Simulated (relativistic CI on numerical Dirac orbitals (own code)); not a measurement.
# Lr LI (Lr⁵⁰⁺): levels and lines

Aim: the low levels of Lr⁵⁰⁺, their labels and the strongest lines; further runs change one setting each.

Method: Dirac-Coulomb-Breit CI, KLI orbitals optimised for each configuration, model QED (radiative potential, 1s self-energy scaled to tabulated hydrogen-like ionisation energies). Code: relativistic CI on numerical Dirac orbitals (own code) version 2.

## 1. The system

| Item | Value |
| --- | --- |
| ion | Lr⁵⁰⁺ (Lr LI) |
| nuclear charge | 103 |
| electrons | 53 |
| isotope | A = 266 |
| first configuration typed | [Kr] 4d10 4f7 |

The outer shells:

first configuration typed
```
[Kr] core
4d [↑↓][↑↓][↑↓][↑↓][↑↓]
4f [↑ ][↑ ][↑ ][↑ ][↑ ][↑ ][↑ ]
```

## 2. The main run

Input settings:

```ini
atom Lr  Z=103  charge=50  electrons=53
nucleus A=266  rms_radius_fm=5.9465
hamiltonian dirac-coulomb  breit=on  qed=on  c_scale=1
orbitals kli  potential=per-configuration
slater_scale 1
correlation none
mixing on
configurations
  [Kr] 4d10 4f7
  [Kr] 4d9 4f8
  [Kr] 4d10 4f6 5s
  [Ar] 3d10 4s2 4p5 4d10 4f8
  [Kr] 4d10 4f6 5p
  [Kr] 4d10 4f5 5s2
  [Ar] 3d10 4s 4p6 4d10 4f8
  [Kr] 4d10 4f6 6s
  [Ar] 3d10 4p6 4d10 4f9
  [Ar] 3d10 4p6 4d10 4f7 5s2
end
```

Results of the run (chosen fields of its result record, rounded):

```text
status: converged
levels [i, E_cm, J2, conf, term, w_term, jj, w_jj, g, tau_s, breit_cm, qed_cm]:
  - [0, 0, 7, "4s2 4p6 4d10 4f7", "4D*", 0.212, "4f7/2", 0.8962, 1.294, "-", 0, 0]
  - [1, 144231.79, 7, "4s2 4p6 4d10 4f7", "8S*", 0.2264, "4f5/2^5 4f7/2^2", 0.7965, 1.297, 6.469e-06, -5901, 666.1]
  - [2, 202590.97, 5, "4s2 4p6 4d10 4f7", "4D*", 0.2005, "4f5/2^5 4f7/2^2", 0.9456, 1.218, 4.031e-06, -5074, 644.3]
  - [3, 202663.75, 9, "4s2 4p6 4d10 4f7", "4H*", 0.2302, "4f5/2^5 4f7/2^2", 0.9721, 1.131, 8.216e-06, -7369, 627.1]
  - [4, 216583.4, 17, "4s2 4p6 4d10 4f7", "4K*", 0.2952, "4f5/2^5 4f7/2^2", 0.9597, 1.085, "-", -1.652e+04, 636.2]
  - [5, 237209.69, 7, "4s2 4p6 4d10 4f7", "4D*", 0.1482, "4f5/2^5 4f7/2^2", 0.8559, 1.167, 3.769e-05, -7817, 692.9]
  - [6, 237698.62, 11, "4s2 4p6 4d10 4f7", "2H*", 0.188, "4f5/2^5 4f7/2^2", 0.933, 1.082, 0.001527, -1.023e+04, 652.1]
  - [7, 244258.93, 13, "4s2 4p6 4d10 4f7", "2I*", 0.2253, "4f5/2^5 4f7/2^2", 0.9419, 1.07, 0.2919, -1.253e+04, 647.1]
  - [8, 251587.81, 3, "4s2 4p6 4d10 4f7", "4S*", 0.1958, "4f5/2^5 4f7/2^2", 0.8312, 1.692, 0.0003786, -6581, 727.2]
  - [9, 258684.91, 9, "4s2 4p6 4d10 4f7", "2G*", 0.1701, "4f5/2^5 4f7/2^2", 0.9347, 1.117, 7.056e-05, -8461, 650.6]
  - [10, 268037.92, 15, "4s2 4p6 4d10 4f7", "4I*", 0.2058, "4f5/2^5 4f7/2^2", 0.8878, 1.102, 0.0006399, -1.412e+04, 685.8]
  - [11, 290005.35, 11, "4s2 4p6 4d10 4f7", "4H*", 0.2024, "4f5/2^5 4f7/2^2", 0.8979, 1.14, 0.0004021, -1.055e+04, 677.1]
  - [12, 293280.73, 5, "4s2 4p6 4d10 4f7", "4D*", 0.2003, "4f5/2^5 4f7/2^2", 0.8528, 1.091, 3.659e-05, -7154, 710]
  - [13, 307135.74, 13, "4s2 4p6 4d10 4f7", "4H*", 0.203, "4f5/2^5 4f7/2^2", 0.9072, 1.114, 0.0008097, -1.101e+04, 668.8]
  - [14, 314303.82, 7, "4s2 4p6 4d10 4f7", "4F*", 0.2144, "4f5/2^5 4f7/2^2", 0.776, 1.078, 1.75e-05, -8008, 766.8]
  - [15, 325373.31, 3, "4s2 4p6 4d10 4f7", "4D*", 0.3087, "4f5/2^5 4f7/2^2", 0.7968, 0.8728, 8.347e-05, -6072, 747]
  - [16, 332928.43, 7, "4s2 4p6 4d10 4f7", "8S*", 0.2513, "4f5/2^4 4f7/2^3", 0.6101, 1.242, 3.149e-06, -1.054e+04, 1168]
  - [17, 345740.76, 1, "4s2 4p6 4d10 4f7", "4D*", 0.5916, "4f5/2^5 4f7/2^2", 0.8117, 0.2588, 0.002691, -6174, 738.4]
  - [18, 349696.39, 9, "4s2 4p6 4d10 4f7", "4G*", 0.2116, "4f5/2^5 4f7/2^2", 0.8301, 1.034, 0.0001688, -9003, 722.3]
  - [19, 374727.18, 9, "4s2 4p6 4d10 4f7", "6D*", 0.2632, "4f5/2^4 4f7/2^3", 0.9349, 1.178, 4.212e-06, -1.348e+04, 1283]
  - [20, 385353.43, 17, "4s2 4p6 4d10 4f7", "6I*", 0.3419, "4f5/2^4 4f7/2^3", 0.9404, 1.068, 6.167e-06, -2.224e+04, 1308]
  - [21, 391956.11, 5, "4s2 4p6 4d10 4f7", "6P*", 0.3298, "4f5/2^4 4f7/2^3", 0.8299, 1.235, 2.539e-06, -1.065e+04, 1260]
  - [22, 395134.21, 11, "4s2 4p6 4d10 4f7", "6I*", 0.3701, "4f5/2^4 4f7/2^3", 0.9156, 1.11, 6.146e-06, -1.597e+04, 1306]
  - [23, 402499.62, 5, "4s2 4p6 4d10 4f7", "2F*", 0.3434, "4f5/2^5 4f7/2^2", 0.5705, 0.8866, 2.463e-05, -8071, 922.8]
  - [24, 403922.76, 7, "4s2 4p6 4d10 4f7", "6D*", 0.2714, "4f5/2^4 4f7/2^3", 0.8631, 1.093, 4.261e-06, -1.354e+04, 1335]
  - [25, 407066.14, 15, "4s2 4p6 4d10 4f7", "6I*", 0.3355, "4f5/2^4 4f7/2^3", 0.8559, 1.107, 8.153e-06, -2.004e+04, 1283]
  - [26, 407746.38, 13, "4s2 4p6 4d10 4f7", "6I*", 0.3966, "4f5/2^4 4f7/2^3", 0.8738, 1.097, 8.671e-06, -1.816e+04, 1325]
  - [27, 419088.96, 3, "4s2 4p6 4d10 4f7", "6D*", 0.1702, "4f5/2^4 4f7/2^3", 0.9299, 1.258, 2.912e-06, -1.117e+04, 1328]
  - [28, 420197.48, 23, "4s2 4p6 4d10 4f7", "2O*", 0.4318, "4f5/2^4 4f7/2^3", 0.9885, 1.046, "-", -3.285e+04, 1303]
  - [29, 420734.27, 19, "4s2 4p6 4d10 4f7", "4N*", 0.3125, "4f5/2^4 4f7/2^3", 0.988, 1.045, 1.44e-05, -2.592e+04, 1303]
  - [30, 428156.91, 1, "4s2 4p6 4d10 4f7", "6D*", 0.5084, "4f5/2^4 4f7/2^3", 0.8667, 2.101, 4.546e-06, -1.197e+04, 1387]
  - [31, 432781.68, 13, "4s2 4p6 4d10 4f7", "4H*", 0.2947, "4f5/2^4 4f7/2^3", 0.9718, 1.077, 6.367e-06, -1.843e+04, 1311]
  - [32, 436534.33, 9, "4s2 4p6 4d10 4f7", "4G*", 0.2357, "4f5/2^4 4f7/2^3", 0.9316, 1.091, 6.312e-06, -1.511e+04, 1326]
  - [33, 437779.5, 11, "4s2 4p6 4d10 4f7", "4K*", 0.2395, "4f5/2^4 4f7/2^3", 0.9553, 1.076, 4.217e-06, -1.555e+04, 1294]
  - [34, 438458.16, 7, "4s2 4p6 4d10 4f7", "6G*", 0.3, "4f5/2^4 4f7/2^3", 0.9583, 1.112, 2.87e-06, -1.232e+04, 1297]
  - "... 365 more rows left out ..."
lines, the strongest and those to the lowest levels [upper, lower, type, S_au, A_per_s, branching]:
  - [1, 0, "M1", 15.28, 1.546e+05, 1]
  - [2, 0, "M1", 6.637, 2.481e+05, 1]
  - [3, 0, "M1", 5.305, 1.191e+05, 0.9786]
  - [5, 0, "M1", 0.1926, 8669, 0.3267]
  - [5, 1, "M1", 6.42, 1.74e+04, 0.6557]
  - [9, 0, "M1", 0.2751, 1.284e+04, 0.9062]
  - [12, 0, "M1", 0.09895, 1.122e+04, 0.4106]
  - [12, 1, "M1", 0.4953, 7373, 0.2698]
  - [12, 2, "M1", 2.387, 8004, 0.2928]
  - [14, 1, "M1", 3.049, 5.057e+04, 0.8848]
  - [16, 1, "M1", 13.23, 2.997e+05, 0.9438]
  - [19, 1, "M1", 2.552, 8.428e+04, 0.355]
  - [21, 1, "M1", 2.671, 1.825e+05, 0.4635]
  - [21, 2, "M1", 5.946, 1.815e+05, 0.4609]
  - [24, 2, "M1", 0.4712, 1.297e+04, 0.05525]
  - [27, 2, "M1", 4.192, 2.869e+05, 0.8353]
  - [32, 1, "M1", 0.1426, 9605, 0.06063]
  - [34, 2, "M1", 2.404, 1.064e+05, 0.3052]
n_levels_all: 8893
total_energy [Ha]: -35982.199347
configurations [conf, odd, states, E_av_cm, breit_Ha, qed_Ha, corr_Ha]:
  - ["4s2 4p6 4d10 4f7", 1, 3432, 745251, 56.25, 41.1, "-"]
  - ["4s2 4p6 4d9 4f8", 0, 30030, 4.32751e+06, 56.17, 41.09, "-"]
  - ["4s2 4p6 4d10 4f6 5s", 0, 6006, 4.601e+06, 56.3, 41.17, "-"]
  - ["4s2 4p5 4d10 4f8", 1, 18018, 8.68447e+06, 56.04, 41.06, "-"]
  - ["4s2 4p6 4d10 4f6 5p", 1, 18018, 6.38755e+06, 56.31, 41.12, "-"]
  - ["4s2 4p6 4d10 4f5 5s2", 1, 2002, 8.59661e+06, 56.37, 41.25, "-"]
  - ["4s 4p6 4d10 4f8", 0, 6006, 1.3012e+07, 56.05, 40.91, "-"]
  - ["4s2 4p6 4d10 4f6 6s", 0, 6006, 1.13606e+07, 56.26, 41.14, "-"]
  - ["4p6 4d10 4f9", 1, 2002, 2.53135e+07, 55.86, 40.72, "-"]
  - ["4p6 4d10 4f7 5s2", 1, 3432, 3.31881e+07, 55.97, 40.87, "-"]
radial 4s2 4p6 4d10 4f7 [Ha, bohr]: {"<r^-3>(4f)": 145.86, "<r^1>(4f)": 0.26132, "<r^2>(4f)": 0.077617, "<r^4>(4f)": 0.0095512, "<r^6>(4f)": 0.0017144, "F2(4f,4f)": 1.8525, "F4(4f,4f)": 1.2144, "F6(4f,4f)": 0.89034, "zeta(4f)": 0.27444}
radial 4s2 4p6 4d9 4f8 [Ha, bohr]: {"<r^-3>(4d)": 646.25, "<r^1>(4d)": 0.28121, "<r^2>(4d)": 0.090639, "<r^4>(4d)": 0.012127, "zeta(4d)": 1.3074, "<r^-3>(4f)": 145.5, "<r^1>(4f)": 0.26161, "<r^2>(4f)": 0.077798, "<r^4>(4f)": 0.0095977, "<r^6>(4f)": 0.0017271, "F2(4f,4f)": 1.8501, "F4(4f,4f)": 1.2126, "F6(4f,4f)": 0.88903, "F2(4d,4f)": 1.6292, "F4(4d,4f)": 1.0566, "G1(4d,4f)": 1.6406, "G3(4d,4f)": 1.1388, "G5(4d,4f)": 0.83892, "zeta(4f)": 0.27281}
ionisation_energy [eV]: 2740.75
```

Wall time 13 s (1 thread, shared host).

The same levels in spectroscopic notation (° marks odd parity):

```csv
level,energy (cm⁻¹),LS purity (%),jj purity (%),radiative lifetime (s)
4f7 [4f7/2] J=7/2°,0.0,21,90,-
4f7 [4f5/2^5 4f7/2^2] J=7/2°,144232,23,80,6.5e-06
4f7 [4f5/2^5 4f7/2^2] J=5/2°,202591,20,95,4e-06
4f7 [4f5/2^5 4f7/2^2] J=9/2°,202664,23,97,8.2e-06
4f7 [4f5/2^5 4f7/2^2] J=17/2°,216583,30,96,-
4f7 [4f5/2^5 4f7/2^2] J=7/2° (ii),237210,15,86,3.8e-05
4f7 [4f5/2^5 4f7/2^2] J=11/2°,237699,19,93,0.0015
4f7 [4f5/2^5 4f7/2^2] J=13/2°,244259,23,94,0.29
4f7 [4f5/2^5 4f7/2^2] J=3/2°,251588,20,83,0.00038
4f7 [4f5/2^5 4f7/2^2] J=9/2° (ii),258685,17,93,7.1e-05
4f7 [4f5/2^5 4f7/2^2] J=15/2°,268038,21,89,0.00064
4f7 [4f5/2^5 4f7/2^2] J=11/2° (ii),290005,20,90,0.0004
4f7 [4f5/2^5 4f7/2^2] J=5/2° (ii),293281,20,85,3.7e-05
4f7 [4f5/2^5 4f7/2^2] J=13/2° (ii),307136,20,91,0.00081
```

Where the configurations lie:

```csv
configuration,levels among the lowest 60,parity,lowest (cm⁻¹),highest (cm⁻¹)
4f7,60,odd,0.0,501113
```

The strongest allowed lines among the lowest 400 of 8893 levels, ranked by gA:

| upper | lower | wavelength (nm) | A (1/s) |
| --- | --- | --- | --- |
| 4d9 4f8 [4d5/2^5 4f7/2^2] J=9/2 (iii) | 4f7 [4f7/2] J=7/2° | 2.851 | 3.22e+12 |
| 4d9 4f8 [4d5/2^5 4f5/2^5 4f7/2^3] J=9/2 (vi) | 4f7 [4f5/2^5 4f7/2^2] J=7/2° | 2.951 | 1.82e+11 |
| 4d9 4f8 [4d5/2^5 4f7/2^2] J=9/2 | 4f7 [4f7/2] J=7/2° | 3.032 | 1.28e+11 |
| 4d9 4f8 [4d5/2^5 4f5/2^5 4f7/2^3] J=9/2 (vi) | 4f7 [4f7/2] J=7/2° | 2.831 | 1.16e+11 |
| 4d9 4f8 [4d5/2^5 4f5/2^5 4f7/2^3] J=9/2 (vi) | 4f7 [4f5/2^5 4f7/2^2] J=7/2° (ii) | 3.035 | 9.24e+10 |
| 4d9 4f8 [4d5/2^5 4f5/2^5 4f7/2^3] J=11/2 (v) | 4f7 [4f5/2^5 4f7/2^2] J=9/2° | 3.029 | 6.55e+10 |
| 4d9 4f8 [4d5/2^5 4f5/2^5 4f7/2^3] J=13/2 (vii) | 4f7 [4f5/2^5 4f7/2^2] J=11/2° (ii) | 3.084 | 5.47e+10 |
| 4d9 4f8 [4d5/2^5 4f5/2^5 4f7/2^3] J=9/2 (ii) | 4f7 [4f5/2^5 4f7/2^2] J=7/2° | 3.010 | 6.31e+10 |
| 4d9 4f8 [4d5/2^5 4f5/2^5 4f7/2^3] J=15/2 (vi) | 4f7 [4f5/2^5 4f7/2^2] J=13/2° | 3.058 | 3.89e+10 |
| 4d9 4f8 [4d5/2^5 4f5/2^5 4f7/2^3] J=13/2 (viii) | 4f7 [4f5/2^5 4f7/2^2] J=11/2° (ii) | 3.076 | 4.26e+10 |

## 3. Without the Breit term

The settings differ from step 2 so:

```diff
@@ -2,3 +2,3 @@
 nucleus A=266  rms_radius_fm=5.9465
-hamiltonian dirac-coulomb  breit=on  qed=on  c_scale=1
+hamiltonian dirac-coulomb  breit=off  qed=on  c_scale=1
 orbitals kli  potential=per-configuration
```

From the record:

```text
status: converged
levels [i, E_cm, J2, conf, term, w_term, w_jj]:
  - [0, 0, 7, "4s2 4p6 4d10 4f7", "4D*", 0.2113, 0.9064]
  - [1, 150168.88, 7, "4s2 4p6 4d10 4f7", "6P*", 0.2316, 0.8148]
  - [2, 207699.56, 5, "4s2 4p6 4d10 4f7", "4D*", 0.2007, 0.9501]
  - [3, 210063.26, 9, "4s2 4p6 4d10 4f7", "4H*", 0.2289, 0.9743]
  - [4, 233137.45, 17, "4s2 4p6 4d10 4f7", "4K*", 0.2918, 0.9639]
  - [5, 245055.03, 7, "4s2 4p6 4d10 4f7", "4D*", 0.1502, 0.8644]
  - [6, 247966.11, 11, "4s2 4p6 4d10 4f7", "2H*", 0.1911, 0.9375]
  - [7, 256820.18, 13, "4s2 4p6 4d10 4f7", "2I*", 0.2278, 0.9465]
  - [8, 258188.58, 3, "4s2 4p6 4d10 4f7", "4S*", 0.1962, 0.8409]
  - [9, 267196.29, 9, "4s2 4p6 4d10 4f7", "2G*", 0.1743, 0.9395]
  - [10, 282168.99, 15, "4s2 4p6 4d10 4f7", "4I*", 0.2071, 0.8983]
  - [11, 300462.44, 5, "4s2 4p6 4d10 4f7", "4D*", 0.2, 0.8612]
  - "... 388 more rows left out ..."
n_levels_all: 8893
total_energy [Ha]: -36038.555067
configurations [conf, odd, states, E_av_cm, breit_Ha, qed_Ha, corr_Ha]:
  - ["4s2 4p6 4d10 4f7", 1, 3432, 769487, 56.25, 41.1, "-"]
  - ["4s2 4p6 4d9 4f8", 0, 30030, 4.36917e+06, 56.17, 41.09, "-"]
  - ["4s2 4p6 4d10 4f6 5s", 0, 6006, 4.61225e+06, 56.3, 41.17, "-"]
  - ["4s2 4p5 4d10 4f8", 1, 18018, 8.75463e+06, 56.04, 41.06, "-"]
  - ["4s2 4p6 4d10 4f6 5p", 1, 18018, 6.39761e+06, 56.31, 41.12, "-"]
  - ["4s2 4p6 4d10 4f5 5s2", 1, 2002, 8.59433e+06, 56.37, 41.25, "-"]
  - ["4s 4p6 4d10 4f8", 0, 6006, 1.30787e+07, 56.05, 40.91, "-"]
  - ["4s2 4p6 4d10 4f6 6s", 0, 6006, 1.13826e+07, 56.26, 41.14, "-"]
  - ["4p6 4d10 4f9", 1, 2002, 2.5422e+07, 55.86, 40.72, "-"]
  - ["4p6 4d10 4f7 5s2", 1, 3432, 3.32732e+07, 55.97, 40.87, "-"]
ionisation_energy [eV]: 2740.85
```

Run time: 12 s. Hardware: 1 thread, shared host.

Shifts of the excitation energies against the main run, counted from its lowest level (cm⁻¹): (levels that can't be paired are left out)

| level | main run | shift |
| --- | --- | --- |
| 4f7 [4f5/2^5 4f7/2^2] J=5/2° | 202591 | +5108.6 |
| 4f7 [4f5/2^5 4f7/2^2] J=9/2° | 202664 | +7399.5 |
| 4f7 [4f5/2^5 4f7/2^2] J=17/2° | 216583 | +16554.1 |
| 4f7 [4f5/2^5 4f7/2^2] J=7/2° (ii) | 237210 | +7845.3 |
| 4f7 [4f5/2^5 4f7/2^2] J=11/2° | 237699 | +10267.5 |
| 4f7 [4f5/2^5 4f7/2^2] J=13/2° | 244259 | +12561.2 |
| 4f7 [4f5/2^5 4f7/2^2] J=3/2° | 251588 | +6600.8 |
| 4f7 [4f5/2^5 4f7/2^2] J=9/2° (ii) | 258685 | +8511.4 |
| 4f7 [4f5/2^5 4f7/2^2] J=15/2° | 268038 | +14131.1 |
| 4f7 [4f5/2^5 4f7/2^2] J=11/2° (ii) | 290005 | +10587.2 |
| 4f7 [4f5/2^5 4f7/2^2] J=5/2° (ii) | 293281 | +7181.7 |

## 4. The first 3 configurations alone

Input settings:

```ini
atom Lr  Z=103  charge=50  electrons=53
nucleus A=266  rms_radius_fm=5.9465
hamiltonian dirac-coulomb  breit=on  qed=on  c_scale=1
orbitals kli  potential=per-configuration
slater_scale 1
correlation none
mixing on
configurations
  [Kr] 4d10 4f7
  [Kr] 4d9 4f8
  [Kr] 4d10 4f6 5s
end
```

From the record:

```text
status: converged
levels [i, E_cm, J2, conf, term, w_term, w_jj]:
  - [0, 0, 7, "4d10 4f7", "4D*", 0.2119, 0.8941]
  - [1, 143315.32, 7, "4d10 4f7", "8S*", 0.228, 0.7933]
  - [2, 202488.31, 9, "4d10 4f7", "4H*", 0.2313, 0.9719]
  - [3, 202808.81, 5, "4d10 4f7", "4D*", 0.2004, 0.9448]
  - [4, 215689.95, 17, "4d10 4f7", "4K*", 0.2949, 0.9598]
  - [5, 237284.78, 7, "4d10 4f7", "4D*", 0.1479, 0.8529]
  - [6, 237755.49, 11, "4d10 4f7", "2H*", 0.1867, 0.9319]
  - [7, 244662.82, 13, "4d10 4f7", "2I*", 0.2245, 0.9404]
  - [8, 252209.54, 3, "4d10 4f7", "4S*", 0.1959, 0.8271]
  - [9, 258942.93, 9, "4d10 4f7", "2G*", 0.1687, 0.9345]
  - [10, 268028.99, 15, "4d10 4f7", "4I*", 0.2043, 0.8854]
  - [11, 290321.85, 11, "4d10 4f7", "4H*", 0.2025, 0.8972]
  - [12, 294171.24, 5, "4d10 4f7", "4D*", 0.2004, 0.8492]
  - [13, 307785.21, 13, "4d10 4f7", "4H*", 0.2017, 0.9061]
  - [14, 315110.86, 7, "4d10 4f7", "4F*", 0.2136, 0.7499]
  - [15, 327227.4, 3, "4d10 4f7", "4D*", 0.3092, 0.7903]
  - "... 384 more rows left out ..."
n_levels_all: 3628
total_energy [Ha]: -35982.188071
configurations [conf, odd, states, E_av_cm, breit_Ha, qed_Ha, corr_Ha]:
  - ["4d10 4f7", 1, 3432, 742776, 56.25, 41.1, "-"]
  - ["4d9 4f8", 0, 30030, 4.32503e+06, 56.17, 41.09, "-"]
  - ["4d10 4f6 5s", 0, 6006, 4.59852e+06, 56.3, 41.17, "-"]
```

Run time: 6.2 s. Hardware: 1 thread, shared host.

Shifts of the excitation energies against the main run, counted from its lowest level (cm⁻¹):

```
                             level  main run   shift
      4f7 [4f5/2^5 4f7/2^2] J=7/2°    144232  -916.5
      4f7 [4f5/2^5 4f7/2^2] J=5/2°    202591  +217.8
      4f7 [4f5/2^5 4f7/2^2] J=9/2°    202664  -175.4
     4f7 [4f5/2^5 4f7/2^2] J=17/2°    216583  -893.5
 4f7 [4f5/2^5 4f7/2^2] J=7/2° (ii)    237210   +75.1
     4f7 [4f5/2^5 4f7/2^2] J=11/2°    237699   +56.9
     4f7 [4f5/2^5 4f7/2^2] J=13/2°    244259  +403.9
      4f7 [4f5/2^5 4f7/2^2] J=3/2°    251588  +621.7
 4f7 [4f5/2^5 4f7/2^2] J=9/2° (ii)    258685  +258.0
     4f7 [4f5/2^5 4f7/2^2] J=15/2°    268038    -8.9
4f7 [4f5/2^5 4f7/2^2] J=11/2° (ii)    290005  +316.5
 4f7 [4f5/2^5 4f7/2^2] J=5/2° (ii)    293281  +890.5
```

## 5. The runs side by side

| run | time | mean size of shift, levels followed (cm⁻¹) | lowest level | ionisation energy (eV) |
| --- | --- | --- | --- | --- |
| main run | 13 s | 0 | 4f7 [4f7/2] J=7/2° | 2740.7 |
| without the Breit term | 12 s | 9704 | 4f7 [4f7/2] J=7/2° | 2740.8 |
| the first 3 configurations alone | 6.2 s | 403 | 4f7 [4f7/2] J=7/2° | - |

The tabulated theoretical ionisation energy (NIST) is 2670 eV.

## 6. Outcome

| quantity | value |
| --- | --- |
| lowest level | 4f7 [4f7/2] J=7/2° |
| first excitation | 4f7 [4f5/2^5 4f7/2^2] J=7/2°, 144232 cm⁻¹ |
| lowest level of the other parity | 4d9 4f8 [4d5/2^5 4f7/2^2] J=17/2, 398.31 eV |
| levels in the model | 8893 |
| fastest E1 line (by rate) to the lowest level among the lowest 400 of 8893 levels | 2.851 nm, from 4d9 4f8 [4d5/2^5 4f7/2^2] J=9/2 (iii) |
| ionisation energy | 2740.7 eV |
| ionisation energy, tabulated theoretical (NIST) | 2670 eV |

What this shows: 4f7 [4f7/2] J=7/2° comes out lowest; its LS label holds 21 % and its jj label 90 %; over the low levels the means are 21 and 89 %, so jj coupling describes them better. The ionisation energy agrees with the tabulated theoretical value within its uncertainty of 140 eV. The largest mover is «without the Breit term» (9704 cm⁻¹ on average). NIST names this ground level 8S°7/2; the leading computed term differs because terms mix. Lifetimes count radiative decay inside the model alone.
